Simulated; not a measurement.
# A point defect in MoS2: Re on a Mo site, part 3 of 3

What does a Re on a Mo site cost in MoS2, and how do its neighbours move? It is set in a cell of 39 host atoms.

DFT PBE, scalar-relativistic, plane waves, PAW.

**10. The log goes on: Re on a Mo site (a), charge +0, atoms relaxed at the host's cell, started again with a moment of 3 muB**

Output, continued:

```text
  k-point 0 ↑: bands = ["-72.7044", "-53.4973", "-53.4900", "-53.4900", "-53.4815", "-53.4815", "-53.4764", "-53.4329", "-53.4225", "-53.4207", "-53.4207", "-53.4094", "-53.4094", "-34.6693", "-34.6693", "-34.5671", "-27.7686", "-27.7647", "-27.7647", "-27.7306", "-27.7228", "-27.7228", "-27.6620", "-27.6380", "-27.6380", "-27.6239", "-27.6171", "-27.6092", "-27.6092", "-27.5975", "-27.5975", "-27.5822", "-27.5822", "-27.5710", "-27.5583", "-27.5486", "-27.5486", "-27.5375", "-27.5324", "-27.5262", "-27.5167", "-27.5167", "-27.5001", "-27.5001", "-27.4982", "-27.4982", "-27.4938", "-27.4698", "-27.4698", "-27.4634", "-27.4114", "-27.4114", "-6.8262", "-6.0064", "-5.8175", "-5.8142", "-5.7241", "-5.7202", "-5.7056", "-5.4694", "-5.1252", "-5.0863", "-5.0834", "-4.9999", "-4.9958", "-4.9775", "-4.9326", "-4.9309", "-4.8064", "-4.7687", "-4.7666", "-4.7614", "-4.7131", "-4.7114", "-4.6286", "-4.6092", "-4.6066", "-4.5815", "1.5282", "1.7042", "1.8708", "1.8747", "1.9740", "1.9770", "1.9771", "2.2220", "2.2273", "2.2527", "2.2609", "2.2779", "2.3392", "2.3935", "2.3984", "2.3998", "2.4001", "2.4117", "2.4161", "3.2363", "3.3070", "3.3305", "3.3577", "3.4157", "3.4224", "3.4586", "3.4667", "3.4701", "3.5134", "3.5179", "3.5344", "3.5387", "3.5454", "3.6086", "3.6584", "3.6658", "3.6844", "4.1078", "4.1161", "4.1244", "4.1883", "4.2365", "4.2401", "4.4427", "4.4597", "4.5059", "4.5256", "4.5419", "4.5550", "4.6712", "4.6713", "5.0384", "5.0516", "5.0563", "5.1433", "5.1447", "5.1628", "5.4613", "5.4689", "5.4695", "5.4751", "5.4922", "5.5334", "5.5401", "5.5585", "5.5592", "5.5592", "5.5631", "5.5724", "5.5746", "5.8225", "5.8246", "6.0245", "6.0616", "6.0744", "6.1923", "6.1943", "6.2066", "6.3806", "6.4885", "6.5044", "6.5665", "6.5740", "6.5842", "6.8885", "6.9009", "6.9228", "6.9682", "6.9694", "6.9823", "7.3897", "9.2115", "9.2339", "9.2766", "9.3607", "9.3653", "9.4718", "9.4756", "9.4966", "9.5321", "9.5460", "9.5565", "9.5656", "9.7116", "9.7176", "9.7235", "9.7928", "9.8235", "9.8313", "10.0648", "10.0871", "10.1165", "10.1468", "10.1496", "10.1955", "10.2142", "10.2580", "10.2702", "10.2887", "10.2926", "10.2957", "10.2996", "10.3138", "10.3642", "10.3647", "10.8343", "10.8584", "10.8949", "10.8963", "10.9181", "10.9247", "11.3462"]
[... 3 lines left out ...]
--- Relaxed structure (2 steps of the walk, 2 accepted, 0 SCFs on fresh bases) ---
  F+E_penalty+E_count = -93826.75335260 eV   max|allowed force component| = 2.303e-2 eV/Å
  atoms:
    - { symbol: Re, position: [0.923296201776923, 0.769450047933333, 0.30791158638974364] }
    - { symbol: Mo, position: [0.8446990925102564, 0.5392803025333331, 0.6166813973897436] }
    - { symbol: Mo, position: [0.693126456376923, 0.07821985893333333, 0.2293144771230769] }
    - { symbol: Mo, position: [0.6153431372102564, 0.8452174968666664, 0.5401130318897436] }
    - { symbol: Mo, position: [0.46150386504358976, 0.38462202166666665, 0.15454365275641024] }
    - { symbol: Mo, position: [0.23206601277692301, 0.6908529386666665, 0.07774184098974363] }
    - { symbol: Mo, position: [0.7699282681435896, 0.3076577111999999, 0.9230835601230769] }
    - { symbol: Mo, position: [0.5384681755102565, 0.6160821142999999, 0.8461192496564103] }
    - { symbol: Mo, position: [0.38474293661025644, 0.15401999506666658, 0.4619047741897436] }
    - { symbol: Mo, position: [0.30786614891025654, 0.9234432357333331, 0.7693583212230768] }
    - { symbol: Mo, position: [0.15549764727692303, 0.46149698336666656, 0.3836790353230768] }
    - { symbol: Mo, position: [-0.0009363492897436007, 0.0016514934333333854, -4.1478176923080365e-5] }
    - { symbol: Mo, position: [0.07728938957692305, 0.2308967827666666, 0.6924815335230767] }
    - { symbol: S, position: [0.5201571362769231, 0.36631098243333327, 0.9047725208897436] }
    - { symbol: S, position: [0.4434741842102564, 0.13499122046666667, 0.21245752612307692] }
    - { symbol: S, position: [0.28883737431025647, 0.6739959876666665, 0.8280895688230769] }
    - { symbol: S, position: [0.2125948130102564, 0.4422094886666665, 0.13502353565641026] }
    - { symbol: S, position: [0.05838522787692313, 0.9814546580666665, 0.7510384439897435] }
    - { symbol: S, position: [0.8278421415102564, 0.28962803036666657, 0.6734527589230769] }
    - { symbol: S, position: [0.366423059376923, 0.9045390740333331, 0.519916196523077] }
    - { symbol: S, position: [0.1353008119102564, 0.21257690553333325, 0.4430006124897435] }
    - { symbol: S, position: [0.9810454006102564, 0.7509629280333331, 0.061054978689743744] }
    - { symbol: S, position: [0.904809081876923, 0.5225934402333332, 0.365660785223077] }
    - { symbol: S, position: [0.7504081510435898, 0.058748659166666495, 0.9806710271230767] }
    - { symbol: S, position: [0.5960556425102562, 0.5965619971999998, 0.5972101976230768] }
    - { symbol: S, position: [0.6764395940769229, 0.8271992467666665, 0.2894244664897437] }
    - { symbol: S, position: [0.659783492576923, 0.5059373387333332, 0.04439887718974367] }
    - { symbol: S, position: [0.5833093951769229, 0.2748197763333332, 0.35228458708974353] }
    - { symbol: S, position: [0.42866593017692295, 0.813823048633333, 0.9679247797897435] }
    - { symbol: S, position: [0.35315127191025636, 0.5827730890333331, 0.27557913428974357] }
    - { symbol: S, position: [0.19824483494358983, 0.12130259719999997, 0.890896820523077] }
    - { symbol: S, position: [0.9676692024769229, 0.42946324133333313, 0.8132813147897435] }
    - { symbol: S, position: [0.5062814359102564, 0.04439868110000006, 0.6597641356564101] }
    - { symbol: S, position: [0.2751487510435898, 0.3524352820666665, 0.5828602195564102] }
    - { symbol: S, position: [0.11944280217692316, 0.8893589612666666, 0.19945355962307693] }
    - { symbol: S, position: [0.04320511511025649, 0.6609920211666667, 0.5040581867897436] }
    - { symbol: S, position: [0.890963749676923, 0.19930511806666656, 0.12123462748974367] }
    - { symbol: S, position: [0.7366192428769232, 0.7371175958333333, 0.7377666565230769] }
    - { symbol: S, position: [0.8148381750102565, 0.965596648333333, 0.4278204997230769] }
--- Löwdin populations: 39 sites ---
  site symbol       q [e]    m [muB]
     0     Re     14.4601     0.1595
     1     Mo     13.6709     0.0272
     2     Mo     13.6709     0.0272
     3     Mo     13.6707     0.0230
     4     Mo     13.6672     0.0293
     5     Mo     13.6709     0.0272
     6     Mo     13.6672     0.0293
     7     Mo     13.6672     0.0293
     8     Mo     13.6692     0.0261
     9     Mo     13.6692     0.0261
    10     Mo     13.6707     0.0230
    11     Mo     13.6707     0.0230
    12     Mo     13.6692     0.0261
    13      S      6.0722     0.0015
    14      S      6.0714    -0.0003
    15      S      6.0714    -0.0003
    16      S      6.0669    -0.0022
    17      S      6.0717    -0.0005
    18      S      6.0714    -0.0003
    19      S      6.0717    -0.0005
    20      S      6.0717    -0.0005
    21      S      6.0703     0.0054
    22      S      6.0703     0.0054
    23      S      6.0669    -0.0022
    24      S      6.0669    -0.0022
    25      S      6.0703     0.0054
    26      S      6.0732     0.0016
    27      S      6.0712    -0.0003
    28      S      6.0712    -0.0003
    29      S      6.0674    -0.0022
    30      S      6.0705    -0.0005
    31      S      6.0712    -0.0003
    32      S      6.0705    -0.0005
    33      S      6.0705    -0.0005
    34      S      6.0703     0.0054
    35      S      6.0703     0.0054
    36      S      6.0674    -0.0022
    37      S      6.0674    -0.0022
    38      S      6.0703     0.0054
  spilling = 0.007909 (of n_electrons = 339.000000)
```

It took 5.9 min on 4 threads of AMD EPYC (Zen 3), shared host; peak memory 3.5 GiB.

Step by step:

```csv
step,energy from step 1 (eV/cell),largest force component (eV/Å)
1,0.0000,0.0231
2,0.0000,0.0230
```

Step 1 is the start. Step 2 solves the same geometry again.

The cell's moment is 0.50 μB; within the atoms' spheres the largest parts sit on Re1 (0.13).

The maps below use the cell's axes, with the origin moved to put the defect at the centre.

Density in a lattice plane of the grid's cell (edges 9.96 and 9.96 Å, at 0.491 of the third edge), which holds S.

Ten even steps from '0' (0.00 e/Å³) to '9' (6.74 e/Å³):
```
000000101100000000000100
000000111100000000000000
000000011100000000000000
000011000000000000000000
000011100000000000000000
000000000000001100000000
000000000000001000000000
000000000001110000000000
000000110016951000000000
000000111016993000000000
000000000001452000000000
000000000000010000000000
000000000000111000110000
000000000000111101342000
100000000000100100254100
110000000000011100012101
111000000000000000000000
010000000000000000000000
000000000000000000001100
000000111000000000001110
```
Columns run along the first of these edges and rows up along the second, over one cell in 24 and 20 even steps from the bottom left corner. Atoms in the plane (fractional): S at (0.56, 0.26), S at (0.32, 0.94).

ELF in the same plane.

Ten even steps from ' ' (0.00) to '@' (0.93):
```
----::::--####::==@@@@**            --##%%%%%%++
..::------++%%++--%%@@++              ::==++==::
  ..::::::::==%%%%%%##::    ....                
....::::::--::::++++::  ..==####++..        ..::
::..::----====::::::....--##@@@@@@**..    ::====
--....::::::....::--::..==##@@@@@@%%--    ..====
..    ..::::....::==--..--**%%%%%%##--        ::
      ..==**##++==::--==--::++**++--            
      --##@@%%%%##----######--::::              
      ==%%@@@@%%%%**--##++##++..::::..    ..::::
..    ..##@@@@@@%%**--==****++::======::....::::
        ::##@@%%**::..------::::--====--::......
          ..----..  ::##%%%%##==::..----::......
++++--              ++%%%%--++##==::**##++::--++
%%%%%%==          ..**@@@@--..%%##::**####--++%%
####@@##::          ==%%@@@@%%%%%%--..++++::++%%
##%%@@##::            ==%%%%%%##==....::::..--**
**%%%%**::....----..    ..----..  ..==****==::::
::----::::==##%%@@%%--            ..++%%%%##++::
--::....--##%%@@@@@@%%--          ..++%%%%%%%%++
```
Columns run along the first of these edges and rows up along the second, over one cell in 24 and 20 even steps from the bottom left corner. Atoms in the plane (fractional): S at (0.56, 0.26), S at (0.32, 0.94).

Both are smooth fields of the valence electrons: close to the nuclei they are not physical.

Spin density (up less down) in a lattice plane of the grid's cell (edges 9.96 and 9.96 Å, at 0.491 of the third edge), which holds S.

Values in e/Å³, 12 rows by 12 columns:
```
0.00 0.00 0.00 0.00 0.00 0.00 0.00 0.00 0.00 0.00 0.00 0.00
0.00 0.00 0.00 0.00 0.00 0.00 0.00 0.00 0.00 0.00 0.00 0.00
0.00 0.00 0.00 0.00 0.00 0.00 0.00 0.00 0.00 0.00 0.00 0.00
0.00 0.00 0.00 0.00 0.00 0.00 0.00 0.00 0.00 0.00 0.00 0.00
0.00 0.00 0.00 0.00 0.00 0.02 0.01 0.00 0.00 0.00 0.00 0.00
0.00 0.00 0.00 0.00 0.00 0.02 0.05 0.01 0.00 0.00 0.00 0.00
0.00 0.00 0.00 0.00 0.00 0.00 0.01 0.02 0.00 0.00 0.00 0.00
0.00 0.00 0.00 0.00 0.00 0.00 0.00 0.00 0.00 0.00 0.00 0.00
0.00 0.00 0.00 0.00 0.00 0.00 0.00 0.00 0.00 0.00 0.00 0.00
0.00 0.00 0.00 0.00 0.00 0.00 0.00 0.00 0.00 0.00 0.00 0.00
0.00 0.00 0.00 0.00 0.00 0.00 0.00 0.00 0.00 0.00 0.00 0.00
0.00 0.00 0.00 0.00 0.00 0.00 0.00 0.00 0.00 0.00 0.00 0.00
```
Columns run along the first of these edges and rows up along the second, over one cell in 12 and 12 even steps from the bottom left corner. Atoms in the plane (fractional): S at (0.56, 0.26), S at (0.32, 0.94).

The highest ELF values outside the cores: 0.96 beside S, off the lines to its neighbours, 0.9 Å from S; 0.87 on the S–Mo line, 0.8 Å from S; 0.87 in the shell around S, 0.8 Å from S.

**11. Changing settings: symmetry.detect false, ecutwfc 350 eV**

Contents of input.yaml:

```yaml
crystal:
  lattice:
    - [-1.5925883304, -6.4363691089, -7.4383322291]
    - [-4.7777649912, 4.5974065063, -7.4383322291]
    - [6.3703533216, 1.8389626025, -7.4383322291]
  atoms:
    - { symbol: Re, position: [0.9232962018, 0.7694500479, 0.3079115864], spin: 3.0 }
    - { symbol: Mo, position: [0.8446990925, 0.5392803025, 0.6166813974] }
    - { symbol: Mo, position: [0.6931264564, 0.0782198589, 0.2293144771] }
    - { symbol: Mo, position: [0.6153431372, 0.8452174969, 0.5401130319] }
    - { symbol: Mo, position: [0.461503865, 0.3846220217, 0.1545436528] }
    - { symbol: Mo, position: [0.2320660128, 0.6908529387, 0.077741841] }
    - { symbol: Mo, position: [0.7699282681, 0.3076577112, 0.9230835601] }
    - { symbol: Mo, position: [0.5384681755, 0.6160821143, 0.8461192497] }
    - { symbol: Mo, position: [0.3847429366, 0.1540199951, 0.4619047742] }
    - { symbol: Mo, position: [0.3078661489, 0.9234432357, 0.7693583212] }
    - { symbol: Mo, position: [0.1554976473, 0.4614969834, 0.3836790353] }
    - { symbol: Mo, position: [-0.0009363493, 0.0016514934, -4.14782e-05] }
    - { symbol: Mo, position: [0.0772893896, 0.2308967828, 0.6924815335] }
    - { symbol: S, position: [0.5201571363, 0.3663109824, 0.9047725209] }
    - { symbol: S, position: [0.4434741842, 0.1349912205, 0.2124575261] }
    - { symbol: S, position: [0.2888373743, 0.6739959877, 0.8280895688] }
    - { symbol: S, position: [0.212594813, 0.4422094887, 0.1350235357] }
    - { symbol: S, position: [0.0583852279, 0.9814546581, 0.751038444] }
    - { symbol: S, position: [0.8278421415, 0.2896280304, 0.6734527589] }
    - { symbol: S, position: [0.3664230594, 0.904539074, 0.5199161965] }
    - { symbol: S, position: [0.1353008119, 0.2125769055, 0.4430006125] }
    - { symbol: S, position: [0.9810454006, 0.750962928, 0.0610549787] }
    - { symbol: S, position: [0.9048090819, 0.5225934402, 0.3656607852] }
    - { symbol: S, position: [0.750408151, 0.0587486592, 0.9806710271] }
    - { symbol: S, position: [0.5960556425, 0.5965619972, 0.5972101976] }
    - { symbol: S, position: [0.6764395941, 0.8271992468, 0.2894244665] }
    - { symbol: S, position: [0.6597834926, 0.5059373387, 0.0443988772] }
    - { symbol: S, position: [0.5833093952, 0.2748197763, 0.3522845871] }
    - { symbol: S, position: [0.4286659302, 0.8138230486, 0.9679247798] }
    - { symbol: S, position: [0.3531512719, 0.582773089, 0.2755791343] }
    - { symbol: S, position: [0.1982448349, 0.1213025972, 0.8908968205] }
    - { symbol: S, position: [0.9676692025, 0.4294632413, 0.8132813148] }
    - { symbol: S, position: [0.5062814359, 0.0443986811, 0.6597641357] }
    - { symbol: S, position: [0.275148751, 0.3524352821, 0.5828602196] }
    - { symbol: S, position: [0.1194428022, 0.8893589613, 0.1994535596] }
    - { symbol: S, position: [0.0432051151, 0.6609920212, 0.5040581868] }
    - { symbol: S, position: [0.8909637497, 0.1993051181, 0.1212346275] }
    - { symbol: S, position: [0.7366192429, 0.7371175958, 0.7377666565] }
    - { symbol: S, position: [0.814838175, 0.9655966483, 0.4278204997] }
  host:
    lattice:
      - [1.5925883304, 0.9194813013, 7.4383322291]
      - [-1.5925883304, 0.9194813013, 7.4383322291]
      - [0.0, -1.8389626025, 7.4383322291]
    atoms:
      - { symbol: Mo, position: [0.9997777681, 0.9997777681, 0.9997777681] }
      - { symbol: S, position: [0.4031330807, 0.4031330807, 0.4031330807] }
      - { symbol: S, position: [0.2630901512, 0.2630901512, 0.2630901512] }
  symmetry: { detect: false }
basis:
  ecutwfc: "350 eV"
  xc_grid: 2
kpoints:
  mp_grid: { grid: [2, 2, 2], shift: [0.5, 0.5, 0.5] }
hamiltonian:
  xc: pbe
scf:
  occupations: { method: gaussian, width: 0.01 }
output:
  forces: true
  eigenvalues: true
magnetization:
  spin_polarized: true
```

On the command line:

```bash
$ dft run input.yaml --threads 4 --pin off --max-ram 10240MiB --backend cpu --events-out ev --progress --plain --runs-dir out
```

Output, shortened:

```text
Warning: basis.ecutwfc = 350 eV is below the records' recommended 420 eV, and the density's cutoff is lower with it unless basis.ecutrho_ratio is high enough to keep the records' density cutoff: compare with a run at a higher cutoff
Warning: RAYON_NUM_THREADS=4 ignored (pool sized by the plan → 4); use --threads N
[...]
[... 3 set-up lines as earlier in the session ...]
[...]
E sigma→0 (E₀):  -93826.668280 eV
Entropy (-TS):   -0.001928 eV (-0.049 meV/atom)
Fermi energy:    9.162734 eV
[...]
--- Forces (eV/Å), atoms counted from 1 ---
  atom   1  Re    -0.00000081     0.00000414    -0.00049781
  atom   2  Mo     0.01827454     0.01207395     0.00045608
  atom   3  Mo    -0.01958533     0.00978445     0.00045606
  atom   4  Mo     0.01420447     0.00218980     0.00074512
  atom   5  Mo     0.00254544     0.01143067     0.00005612
  atom   6  Mo     0.00131935    -0.02184274     0.00045596
  atom   7  Mo     0.00863399    -0.00792490     0.00005593
  atom   8  Mo    -0.01118499    -0.00351799     0.00005625
[...]
--- Band table (eV; the first three rows and the last of 8) ---
[...]
```

Wall time 3.9 min (4 threads of AMD EPYC (Zen 3), shared host); peak memory 3 GiB.

```csv
run,ending,energy change,gap (eV),abs. moment (μB),force (eV/Å),cycles,time
step 9,converged,0,0.00,0.59,0.03,-,5.9 min
variant,converged,+2.2 meV/atom,0.00,0.59,0.03,18,3.9 min
```

Changing the use of symmetry and cutoff moves the energy by +2.2 meV/atom. The lower cutoff gives the higher energy: the smaller basis describes the state less well. The log warns that the cutoff is under what these potentials recommend, so the shift is basis error.

Both starts end within 3 meV of each other, with 0.50 and 0.50 μB.

**12. Energies of the defect**

| charge | E(defect cell) - E(host) (eV) | formation energy (eV) | moment over the host's (μB) | largest move (Å) | neighbours |
| --- | --- | --- | --- | --- | --- |
| 0 | -5910.073 | 1.98 | 0.50 | 0.03 | 6 S at 2.39 Å |

Atoms are taken from and returned to the elements' standard states: Mo -4956.024 eV, Re -10868.076 eV an atom at this level.

**13. What came out**

The summary covers parts 1 to 3.

| quantity | value |
| --- | --- |
| formation energy, neutral | 1.98 eV |
| moment, neutral | 0.50 μB |
| nearest atoms after relaxation, one image of each, neutral | 6 S at 2.39 Å |
| step 11, run with symmetry.detect false, ecutwfc 350 eV (against step 9) | +2.2 meV/atom |

**Reading.** Forming the neutral defect takes 1.98 eV with the elements as reservoirs. The neutral defect changes the cell's moment by 0.50 μB (a fraction, from partly filled bands of the small cell). A cell of 39 sites leaves finite-size errors of tenths of an eV, or more where the defect fills or empties host bands. A distortion of lower symmetry was not tried. Where the defect's electrons or holes spill into a band, band filling in so small a cell adds more. The runs treat Re without spin-orbit coupling.
